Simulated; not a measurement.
# H₄O₃SeZr: a spread of methods and bases

How do the results and run time of H₄O₃SeZr respond when the settings are drawn wide?

Program: an electronic-structure code, Gaussian basis. Level of theory: the settings change from run to run. These are calculated values, not measurements.

## Step 1: The relaxed structure

An earlier PBE0-D4 in a triple-zeta def2 set relaxation fixed the geometry. Zr takes a core potential in def2 sets; no spin-orbit term is included.

SMILES `[OH][Zr]([OH])([OH])[SeH]`, 9 atoms, charge 0, spin multiplicity 1.

Atoms are counted from 1 here; the program's logs count them from 0.

Bond lengths: O1–Zr2 1.912 Å, O1–H6 0.953 Å, Zr2–O3 1.914 Å, Zr2–O4 1.916 Å, Zr2–Se5 2.621 Å, O3–H7 0.952 Å, O4–H8 0.952 Å, Se5–H9 1.472 Å. Angles: Zr2–O1–H6 162.9°, O1–Zr2–O3 112.6°, O1–Zr2–O4 111.9°, O1–Zr2–Se5 104.2°, O3–Zr2–O4 109.0°, O3–Zr2–Se5 109.6°, O4–Zr2–Se5 109.5°, Zr2–O3–H7 166.1°, Zr2–O4–H8 163.3°, Zr2–Se5–H9 90.0°.

Geometry (Å):

```
O    -1.25904   -0.01689    1.64960
Zr   -0.08350   -0.02365    0.14196
O     1.74819    0.23187    0.63598
O    -0.23518   -1.64047   -0.87467
Se   -0.89339    2.00067   -1.31196
H    -1.59860   -0.03757    2.53970
H     2.68861    0.16141    0.76748
H    -0.57072   -2.43140   -1.28554
H     0.20364    1.75602   -2.26254
```

## Step 2: B97M-V/def2-SVPD

Options: relativity set to none.

Input file in.yaml:

```yaml
crystal:
  periodic: [false, false, false]
  atoms:
    - {symbol: O, position_ang: [-1.259041, -0.016890, 1.649601]}
    - {symbol: Zr, position_ang: [-0.083499, -0.023647, 0.141956]}
    - {symbol: O, position_ang: [1.748195, 0.231872, 0.635979]}
    - {symbol: O, position_ang: [-0.235176, -1.640466, -0.874667]}
    - {symbol: Se, position_ang: [-0.893394, 2.000672, -1.311956]}
    - {symbol: H, position_ang: [-1.598604, -0.037565, 2.539695]}
    - {symbol: H, position_ang: [2.688606, 0.161413, 0.767479]}
    - {symbol: H, position_ang: [-0.570716, -2.431396, -1.285538]}
    - {symbol: H, position_ang: [0.203638, 1.756018, -2.262539]}
basis:
  gaussian: {orbitals: def2-SVPD}
hamiltonian: {xc: {name: B97M-V}, pseudopotentials: {relativity: none}}
output: {forces: true}
```

Command:

```console
$ dft run in.yaml --threads 4 --pin off --events-out ev --progress --plain --max-ram 11315MiB
```

Log:

```text
Functional definition: B97M-V
  name "B97M-V"
  cite "Mardirossian & Head-Gordon, J. Chem. Phys. 142, 074111 (2015) doi:10.1063/1.4907719"
  cite "Becke, J. Chem. Phys. 107, 8554 (1997) doi:10.1063/1.475007"
  cite "Vydrov & Van Voorhis, J. Chem. Phys. 133, 244103 (2010) doi:10.1063/1.3521275"
  # Of w^i u^j: cxij and so on, Table III.
  parameter cx00 = 1.000
  parameter cx01 = 1.308
  parameter cx02 = 1.901
  parameter cx10 = 0.416
  parameter cx11 = 3.070
  parameter css00 = 1.000
  parameter css02 = -1.855
  parameter css10 = -5.668
  parameter css32 = -20.497
  parameter css42 = -20.364
  parameter cos00 = 1.000
  parameter cos01 = 1.573
  parameter cos03 = -6.298
  parameter cos10 = 2.535
  parameter cos32 = -6.427
  parameter b = 6.0
  parameter c = 0.01
  gx(w, u) = cx00 + cx01*u + cx02*u^2 + (cx10 + cx11*u)*w
  gss(w, u) = css00 + css02*u^2 + css10*w + (css32*w^3 + css42*w^4)*u^2
  gos(w, u) = cos00 + cos01*u + cos03*u^3 + cos10*w + cos32*w^3*u^2
  exchange = spin_sum(e_x_unif_s*gx(b97_w, b97_u_x))
  correlation = spin_sum(e_c_pw_mod_same_spin*gss(b97_w, b97_u_same))
      + integral(e_c_pw_mod_opposite_spin*gos(b97_w_opposite, b97_u_opposite)) + vv10(b, c)
1540 factors; their error is unknown
mean field evaluation 1: about -72798.1611 eV, gradient 1.0e2 eV
mean field evaluation 2: about -72653.9507 eV, gradient 2.7e2 eV
mean field evaluation 4: about -72816.1177 eV, gradient 1.9e1 eV
mean field evaluation 8: about -72817.2813 eV, gradient 4.7e-1 eV
mean field evaluation 16: about -72817.2443 eV, gradient 4.4e-4 eV
mean field -72817.24434699 eV, -2675.9843724511 hartree, gradient 3.3e-5 eV, S^2 0.000000; 0 other end points of the search recorded, 0 dependent functions left out
the calculation of the forces begins
reference -72817.24444230 eV, -2675.9843759536 hartree; 37, 37 occupied and 139, 139 virtual orbitals, 1540 factors
Total energy: -72817.24444230 eV, -2675.9843759536 hartree
Atom 0 at    -1.259041    -0.016890     1.649601 Å, force    -0.265113     0.001261     0.423935 eV/Å
Atom 1 at    -0.083499    -0.023647     0.141956 Å, force    -0.101462     0.268561    -0.183487 eV/Å
Atom 2 at     1.748195     0.231872     0.635979 Å, force     0.494652     0.023510     0.104818 eV/Å
Atom 3 at    -0.235176    -1.640466    -0.874667 Å, force    -0.089137    -0.430730    -0.245312 eV/Å
Atom 4 at    -0.893394     2.000672    -1.311956 Å, force    -0.007863     0.063509    -0.060720 eV/Å
Atom 5 at    -1.598604    -0.037565     2.539695 Å, force    -0.010329     0.000433    -0.052818 eV/Å
Atom 6 at     2.688606     0.161413     0.767479 Å, force    -0.047520     0.022352     0.005601 eV/Å
Atom 7 at    -0.570716    -2.431396    -1.285538 Å, force     0.044742     0.034888     0.008128 eV/Å
Atom 8 at     0.203638     1.756018    -2.262539 Å, force    -0.017970     0.016215    -0.000146 eV/Å
Dipole moment:     0.257652    -0.586455     0.374287 e Å
```

It took 11 s on 4 threads of Arm Neoverse V1, shared host.

Largest force 0.506 eV/Å, dipole 3.56 D.

## Step 3: wB97X/def2-TZVP

Options: atoms shaken by 0.15 Å.

Input file in.yaml:

```yaml
crystal:
  periodic: [false, false, false]
  atoms:
    - {symbol: O, position_ang: [-1.302278, -0.250073, 1.557516]}
    - {symbol: Zr, position_ang: [-0.034300, -0.018202, 0.272262]}
    - {symbol: O, position_ang: [1.964322, 0.161835, 0.771466]}
    - {symbol: O, position_ang: [-0.095848, -1.352296, -1.024245]}
    - {symbol: Se, position_ang: [-0.915497, 2.177301, -1.470387]}
    - {symbol: H, position_ang: [-1.818836, 0.106776, 2.703610]}
    - {symbol: H, position_ang: [2.827074, 0.259966, 0.559357]}
    - {symbol: H, position_ang: [-0.769063, -2.409531, -1.278412]}
    - {symbol: H, position_ang: [0.035895, 1.743090, -2.220032]}
basis:
  gaussian: {orbitals: def2-TZVP}
hamiltonian: {xc: {name: wB97X}}
output: {forces: true}
```

Same command.

Log:

```text
Functional definition: wB97X
  name "wB97X"
  cite "Chai & Head-Gordon, J. Chem. Phys. 128, 084106 (2008) doi:10.1063/1.2834918"
  cite "Becke, J. Chem. Phys. 107, 8554 (1997) doi:10.1063/1.475007"
  parameter omega = 0.3/bohr
  parameter cx = 0.157706
  parameter cx1 = 0.726479
  parameter cx2 = 1.04760
  parameter cx3 = -5.70635
  parameter cx4 = 13.2794
  parameter css1 = -4.33879
  parameter css2 = 18.2308
  parameter css3 = -31.7430
  parameter css4 = 17.2901
  parameter cos1 = 2.37031
  parameter cos2 = -11.3995
  parameter cos3 = 6.58405
  parameter cos4 = -3.78132
  # The coefficients of nought are those of the uniform gas.
  exchange = spin_sum(e_x_unif_sr(omega)*poly(b97_u_x, 1 - cx, cx1, cx2, cx3, cx4)) + cx*exact_x_sr(omega)
      + exact_x_lr(omega)
  correlation = spin_sum(e_c_pw_same_spin*poly(b97_u_same, 1, css1, css2, css3, css4))
      + integral(e_c_pw_opposite_spin*poly(b97_u_opposite, 1, cos1, cos2, cos3, cos4))
1390 factors; their error is unknown
321 factors; integrals over basis functions are off by at most 9.8e-6 eV
mean field evaluation 1: about -72824.9285 eV, gradient 9.5e1 eV
mean field evaluation 2: about -72806.0168 eV, gradient 1.4e2 eV
mean field evaluation 4: about -72840.2705 eV, gradient 4.0e0 eV
mean field evaluation 8: about -72840.3138 eV, gradient 2.4e-1 eV
mean field evaluation 16: about -72840.5867 eV, gradient 8.1e-4 eV
mean field -72840.58674659 eV, -2676.8421898141 hartree, gradient 5.9e-5 eV, S^2 0.000000; 0 other end points of the search recorded, 0 dependent functions left out
the calculation of the forces begins
reference -72840.58668762 eV, -2676.8421876471 hartree; 37, 37 occupied and 168, 168 virtual orbitals, 1390 factors
Total energy: -72840.58668762 eV, -2676.8421876471 hartree
Atom 0 at    -1.302278    -0.250073     1.557516 Å, force    -4.575623     1.515615     8.106382 eV/Å
Atom 1 at    -0.034300    -0.018202     0.272262 Å, force     3.956357     3.024690    -2.282723 eV/Å
Atom 2 at     1.964322     0.161835     0.771466 Å, force    -6.190921    -0.485615     0.698005 eV/Å
Atom 3 at    -0.095848    -1.352296    -1.024245 Å, force    -3.564535    -6.842992    -2.139337 eV/Å
Atom 4 at    -0.915497     2.177301    -1.470387 Å, force    -4.071948     0.865667     4.910073 eV/Å
Atom 5 at    -1.818836     0.106776     2.703610 Å, force     2.591716    -1.901147    -5.793501 eV/Å
Atom 6 at     2.827074     0.259966     0.559357 Å, force     3.828600     0.384558    -0.944051 eV/Å
Atom 7 at    -0.769063    -2.409531    -1.278412 Å, force     3.415442     5.461198     1.268079 eV/Å
Atom 8 at     0.035895     1.743090    -2.220032 Å, force     4.610913    -2.021975    -3.822927 eV/Å
Dipole moment:    -0.135325    -0.867230     0.761013 e Å
```

It took 9.5 s on 4 threads of Arm Neoverse V1, shared host; peak memory 0.79 GiB.

Largest force 9.431 eV/Å, dipole 5.58 D.

## Step 4: B97/def2-SVPD

Options: charge +1, multiplicity 2.

Input file in.yaml:

```yaml
crystal:
  periodic: [false, false, false]
  atoms:
    - {symbol: O, position_ang: [-1.259041, -0.016890, 1.649601]}
    - {symbol: Zr, position_ang: [-0.083499, -0.023647, 0.141956]}
    - {symbol: O, position_ang: [1.748195, 0.231872, 0.635979]}
    - {symbol: O, position_ang: [-0.235176, -1.640466, -0.874667]}
    - {symbol: Se, position_ang: [-0.893394, 2.000672, -1.311956]}
    - {symbol: H, position_ang: [-1.598604, -0.037565, 2.539695]}
    - {symbol: H, position_ang: [2.688606, 0.161413, 0.767479]}
    - {symbol: H, position_ang: [-0.570716, -2.431396, -1.285538]}
    - {symbol: H, position_ang: [0.203638, 1.756018, -2.262539]}
basis:
  gaussian: {orbitals: def2-SVPD}
total_charge: 1
magnetization: {spin_polarized: true, initial_magnetization: 1}
hamiltonian: {xc: {name: B97}}
output: {forces: true}
```

Launched as before.

Log:

```text
Functional definition: B97
  name "B97"
  cite "Becke, J. Chem. Phys. 107, 8554 (1997) doi:10.1063/1.475007"
  parameter cx = 0.1943
  parameter cx0 = 0.8094
  parameter cx1 = 0.5073
  parameter cx2 = 0.7481
  parameter css0 = 0.1737
  parameter css1 = 2.3487
  parameter css2 = -2.4868
  parameter cos0 = 0.9454
  parameter cos1 = 0.7471
  parameter cos2 = -4.5961
  exchange = spin_sum(e_x_unif_s*poly(b97_u_x, cx0, cx1, cx2)) + cx*exact_x
  correlation = spin_sum(e_c_pw_same_spin*poly(b97_u_same, css0, css1, css2))
      + integral(e_c_pw_opposite_spin*poly(b97_u_opposite, cos0, cos1, cos2))
1689 factors; integrals over basis functions are off by at most 1.1e-3 eV
mean field evaluation 1: about -72786.5621 eV, gradient 9.1e1 eV
mean field evaluation 2: about -72474.7211 eV, gradient 2.4e2 eV
mean field evaluation 4: about -72816.1113 eV, gradient 1.3e1 eV
mean field evaluation 8: about -72816.8432 eV, gradient 7.8e-1 eV
mean field evaluation 16: about -72816.8905 eV, gradient 1.9e-3 eV
mean field -72816.89047194 eV, -2675.9713677826 hartree, gradient 3.8e-5 eV, S^2 0.753510; 2 other end points of the search recorded, 0 dependent functions left out
the calculation of the forces begins
reference -72816.89052373 eV, -2675.9713696859 hartree; 37, 36 occupied and 139, 140 virtual orbitals, 1689 factors
Total energy: -72816.89052373 eV, -2675.9713696859 hartree
Atom 0 at    -1.259041    -0.016890     1.649601 Å, force     0.339576     0.235239    -0.797539 eV/Å
Atom 1 at    -0.083499    -0.023647     0.141956 Å, force     0.820592    -2.313314     1.849713 eV/Å
Atom 2 at     1.748195     0.231872     0.635979 Å, force    -0.810581     0.354157    -0.370725 eV/Å
Atom 3 at    -0.235176    -1.640466    -0.874667 Å, force    -0.075073     0.958133    -0.010751 eV/Å
Atom 4 at    -0.893394     2.000672    -1.311956 Å, force    -0.694917     1.387537    -0.847778 eV/Å
Atom 5 at    -1.598604    -0.037565     2.539695 Å, force    -0.190929    -0.054852     0.437968 eV/Å
Atom 6 at     2.688606     0.161413     0.767479 Å, force     0.489722    -0.090054     0.147133 eV/Å
Atom 7 at    -0.570716    -2.431396    -1.285538 Å, force    -0.090902    -0.517245    -0.118331 eV/Å
Atom 8 at     0.203638     1.756018    -2.262539 Å, force     0.212511     0.040398    -0.289690 eV/Å
Dipole moment:     0.046355     0.123242    -0.228372 e Å
```

Run time: 18 s. Hardware: 4 threads of Arm Neoverse V1, shared host; peak memory 0.97 GiB.

Largest force 3.073 eV/Å, ⟨S²⟩ 0.754.

## Step 5: PBE/def2-TZVPD

This run has charge +1, multiplicity 2, restricted open-shell orbitals, D4 dispersion.

in.yaml, as its differences from that of step 4:

```diff
@@ -13,6 +13,6 @@
 basis:
-  gaussian: {orbitals: def2-SVPD}
+  gaussian: {orbitals: def2-TZVPD}
 total_charge: 1
-magnetization: {spin_polarized: true, initial_magnetization: 1}
-hamiltonian: {xc: {name: B97}}
+magnetization: {spin_polarized: false, initial_magnetization: 1}
+hamiltonian: {xc: {name: PBE}, dispersion: d4}
 output: {forces: true}
```

Same command.

Log:

```text
Functional definition: PBE
  name "PBE"
  cite "Perdew, Burke & Ernzerhof, Phys. Rev. Lett. 77, 3865 (1996) doi:10.1103/PhysRevLett.77.3865"
  parent pbe
  parameter kappa = 0.804
  parameter beta = 0.06672455060314922
  exchange = pbe_x(kappa = kappa, mu = beta*pi^2/3)
  correlation = pbe_c(beta = beta)
1500 factors; their error is unknown
mean field evaluation 1: about -72782.1677 eV, gradient 1.5e2 eV
mean field evaluation 2: about -72258.4280 eV, gradient 3.9e2 eV
mean field evaluation 4: about -72810.8577 eV, gradient 5.8e1 eV
mean field evaluation 8: about -72821.4283 eV, gradient 8.4e0 eV
mean field evaluation 16: about -72821.6975 eV, gradient 9.9e-1 eV
mean field evaluation 32: about -72821.6820 eV, gradient 6.5e-6 eV
mean field evaluation 64: about -72821.5650 eV, gradient 2.8e0 eV
mean field -72821.68198985 eV, -2676.1474528181 hartree, gradient 6.5e-6 eV, S^2 0.750000; 8 other end points of the search recorded, 0 dependent functions left out
the calculation of the forces begins
reference -72821.68205546 eV, -2676.1474552292 hartree; 37, 36 occupied and 216, 217 virtual orbitals, 1500 factors
Total energy: -72821.87614777 eV, -2676.1545879900 hartree
Atom 0 at    -1.259041    -0.016890     1.649601 Å, force     0.441208     0.219281    -1.164342 eV/Å
Atom 1 at    -0.083499    -0.023647     0.141956 Å, force     0.535104    -1.791375     1.627588 eV/Å
Atom 2 at     1.748195     0.231872     0.635979 Å, force    -1.036684     0.382277    -0.343608 eV/Å
Atom 3 at    -0.235176    -1.640466    -0.874667 Å, force     0.120486     1.093203     0.078689 eV/Å
Atom 4 at    -0.893394     2.000672    -1.311956 Å, force    -0.688325     1.135835    -0.572178 eV/Å
Atom 5 at    -1.598604    -0.037565     2.539695 Å, force    -0.295381    -0.062252     0.805914 eV/Å
Atom 6 at     2.688606     0.161413     0.767479 Å, force     0.885248    -0.129027     0.183947 eV/Å
Atom 7 at    -0.570716    -2.431396    -1.285538 Å, force    -0.265868    -0.838746    -0.286750 eV/Å
Atom 8 at     0.203638     1.756018    -2.262539 Å, force     0.304212    -0.009196    -0.329258 eV/Å
Dipole moment:     0.100873    -0.010342    -0.141533 e Å
```

Run time: 19 s. Hardware: 4 threads of Arm Neoverse V1, shared host; peak memory 0.6 GiB.

Largest force 2.479 eV/Å.

## Step 6: rPW86-PBE/def2-TZVPD

Set apart from the defaults: charge -1, multiplicity 2, coordinates scaled by 1.05, a grid of angular degree 11, D3(BJ) dispersion.

Input file in.yaml:

```yaml
crystal:
  periodic: [false, false, false]
  atoms:
    - {symbol: O, position_ang: [-1.321993, -0.017735, 1.732081]}
    - {symbol: Zr, position_ang: [-0.087674, -0.024829, 0.149053]}
    - {symbol: O, position_ang: [1.835604, 0.243466, 0.667778]}
    - {symbol: O, position_ang: [-0.246934, -1.722489, -0.918400]}
    - {symbol: Se, position_ang: [-0.938064, 2.100705, -1.377553]}
    - {symbol: H, position_ang: [-1.678535, -0.039444, 2.666680]}
    - {symbol: H, position_ang: [2.823037, 0.169484, 0.805853]}
    - {symbol: H, position_ang: [-0.599251, -2.552966, -1.349814]}
    - {symbol: H, position_ang: [0.213820, 1.843818, -2.375666]}
basis:
  gaussian: {orbitals: def2-TZVPD, final_grid: {core_spheres: 5, valence_spheres: 4, degree: 11}}
total_charge: -1
magnetization: {spin_polarized: true, initial_magnetization: 1}
hamiltonian: {xc: {name: rPW86-PBE}, dispersion: d3bj}
output: {forces: true}
```

The command is unchanged.

Log:

```text
Functional definition: rPW86-PBE
  name "rPW86-PBE"
  cite "Murray, Lee & Langreth, J. Chem. Theory Comput. 5, 2754 (2009) doi:10.1021/ct900365q"
  cite "Perdew, Burke & Ernzerhof, Phys. Rev. Lett. 77, 3865 (1996) doi:10.1103/PhysRevLett.77.3865"
  parent pbe
  exchange = rpw86_x
  correlation = pbe_c
1500 factors; their error is unknown
mean field evaluation 1: about -72870.7280 eV, gradient 5.9e1 eV
mean field evaluation 2: about -72734.5468 eV, gradient 1.9e2 eV
mean field evaluation 4: about -72877.1186 eV, gradient 3.0e1 eV
mean field evaluation 8: about -72882.6118 eV, gradient 2.7e0 eV
mean field evaluation 16: about -72882.6382 eV, gradient 6.5e-2 eV
mean field evaluation 32: about -72882.6382 eV, gradient 7.9e-5 eV
mean field evaluation 64: about -72882.5407 eV, gradient 3.2e-1 eV
mean field -72882.63820953 eV, -2678.3875525738 hartree, gradient 5.5e-6 eV, S^2 0.751089; 10 other end points of the search recorded, 0 dependent functions left out
the calculation of the forces begins
reference -72882.63833639 eV, -2678.3875572356 hartree; 38, 37 occupied and 215, 216 virtual orbitals, 1500 factors
Total energy: -72882.82127884 eV, -2678.3942802468 hartree
Atom 0 at    -1.321993    -0.017735     1.732081 Å, force    -0.000934    -0.053751     0.501337 eV/Å
Atom 1 at    -0.087674    -0.024829     0.149053 Å, force     0.081020    -0.165184     0.186006 eV/Å
Atom 2 at     1.835604     0.243466     0.667778 Å, force     0.235310    -0.000909    -0.169805 eV/Å
Atom 3 at    -0.246934    -1.722489    -0.918400 Å, force    -0.177114    -0.000052     0.044694 eV/Å
Atom 4 at    -0.938064     2.100705    -1.377553 Å, force     0.640950    -0.698136     0.061414 eV/Å
Atom 5 at    -1.678535    -0.039444     2.666680 Å, force     0.605559    -0.080694    -1.221724 eV/Å
Atom 6 at     2.823037     0.169484     0.805853 Å, force    -1.316618    -0.024497    -0.114563 eV/Å
Atom 7 at    -0.599251    -2.552966    -1.349814 Å, force     0.243585     0.935657     0.500914 eV/Å
Atom 8 at     0.213820     1.843818    -2.375666 Å, force    -0.311756     0.087566     0.211727 eV/Å
Dipole moment:    -0.018602     0.120735    -0.003667 e Å
```

Wall time 21 s (4 threads of Arm Neoverse V1, shared host).

Largest force 1.366 eV/Å, ⟨S²⟩ 0.751.

## Step 7: PBEsol/STO-3G

Options: charge -1, multiplicity 2, atoms shaken by 0.15 Å, D4 dispersion.

Input file in.yaml:

```yaml
crystal:
  periodic: [false, false, false]
  atoms:
    - {symbol: O, position_ang: [-1.220515, -0.008099, 1.643102]}
    - {symbol: Zr, position_ang: [-0.096784, -0.250117, 0.185646]}
    - {symbol: O, position_ang: [1.653042, 0.126281, 0.398017]}
    - {symbol: O, position_ang: [-0.183615, -1.419179, -1.056703]}
    - {symbol: Se, position_ang: [-1.040504, 2.083792, -1.000050]}
    - {symbol: H, position_ang: [-1.450355, -0.318068, 2.469451]}
    - {symbol: H, position_ang: [2.766568, 0.343776, 0.661041]}
    - {symbol: H, position_ang: [-0.706918, -2.411259, -1.429188]}
    - {symbol: H, position_ang: [0.127757, 1.970912, -2.170808]}
basis:
  gaussian: {orbitals: STO-3G}
total_charge: -1
magnetization: {spin_polarized: true, initial_magnetization: 1}
hamiltonian: {xc: {name: PBEsol}, dispersion: d4}
output: {forces: true}
```

Same command.

Log:

```text
Functional definition: PBEsol
  name "PBEsol"
  cite "Perdew et al., Phys. Rev. Lett. 100, 136406 (2008) doi:10.1103/PhysRevLett.100.136406"
  cite "Perdew, Burke & Ernzerhof, Phys. Rev. Lett. 77, 3865 (1996) doi:10.1103/PhysRevLett.77.3865"
  parent pbesol
  exchange = pbesol_x
  correlation = pbesol_c
784 factors; integrals over basis functions are off by at most 6.8e-5 eV
mean field evaluation 1: about -165961.2008 eV, gradient 2.7e1 eV
mean field evaluation 2: about -165893.1183 eV, gradient 6.8e1 eV
mean field evaluation 4: about -165964.4832 eV, gradient 1.2e1 eV
mean field evaluation 8: about -165965.8491 eV, gradient 1.3e0 eV
mean field evaluation 16: about -165965.7945 eV, gradient 5.8e-3 eV
mean field evaluation 32: about -165963.0422 eV, gradient 7.9e0 eV
mean field -165965.79445015 eV, -6099.1304503871 hartree, gradient 1.2e-5 eV, S^2 0.753137; 5 other end points of the search recorded, 0 dependent functions left out
the calculation of the forces begins
reference -165965.79447790 eV, -6099.1304514068 hartree; 52, 51 occupied and 12, 13 virtual orbitals, 784 factors
Total energy: -165965.88372072 eV, -6099.1337310199 hartree
Atom 0 at    -1.220515    -0.008099     1.643102 Å, force    -0.175021     3.207191    -4.047359 eV/Å
Atom 1 at    -0.096784    -0.250117     0.185646 Å, force    -0.827562     7.673305     3.665828 eV/Å
Atom 2 at     1.653042     0.126281     0.398017 Å, force     8.116265     1.367697     1.550672 eV/Å
Atom 3 at    -0.183615    -1.419179    -1.056703 Å, force    -2.124837    -9.344060    -7.489929 eV/Å
Atom 4 at    -1.040504     2.083792    -1.000050 Å, force     1.976621    -0.904672    -1.477788 eV/Å
Atom 5 at    -1.450355    -0.318068     2.469451 Å, force    -2.067256    -2.742424     6.844636 eV/Å
Atom 6 at     2.766568     0.343776     0.661041 Å, force    -4.131716    -0.804759    -0.971016 eV/Å
Atom 7 at    -0.706918    -2.411259    -1.429188 Å, force     1.166691     1.471330    -0.068330 eV/Å
Atom 8 at     0.127757     1.970912    -2.170808 Å, force    -1.933185     0.076393     1.993286 eV/Å
Dipole moment:     0.296549    -0.410305     0.315808 e Å
```

Wall time 3.2 s (4 threads of Arm Neoverse V1, shared host).

Largest force 12.162 eV/Å, ⟨S²⟩ 0.753.

[end of part 1 of 2]
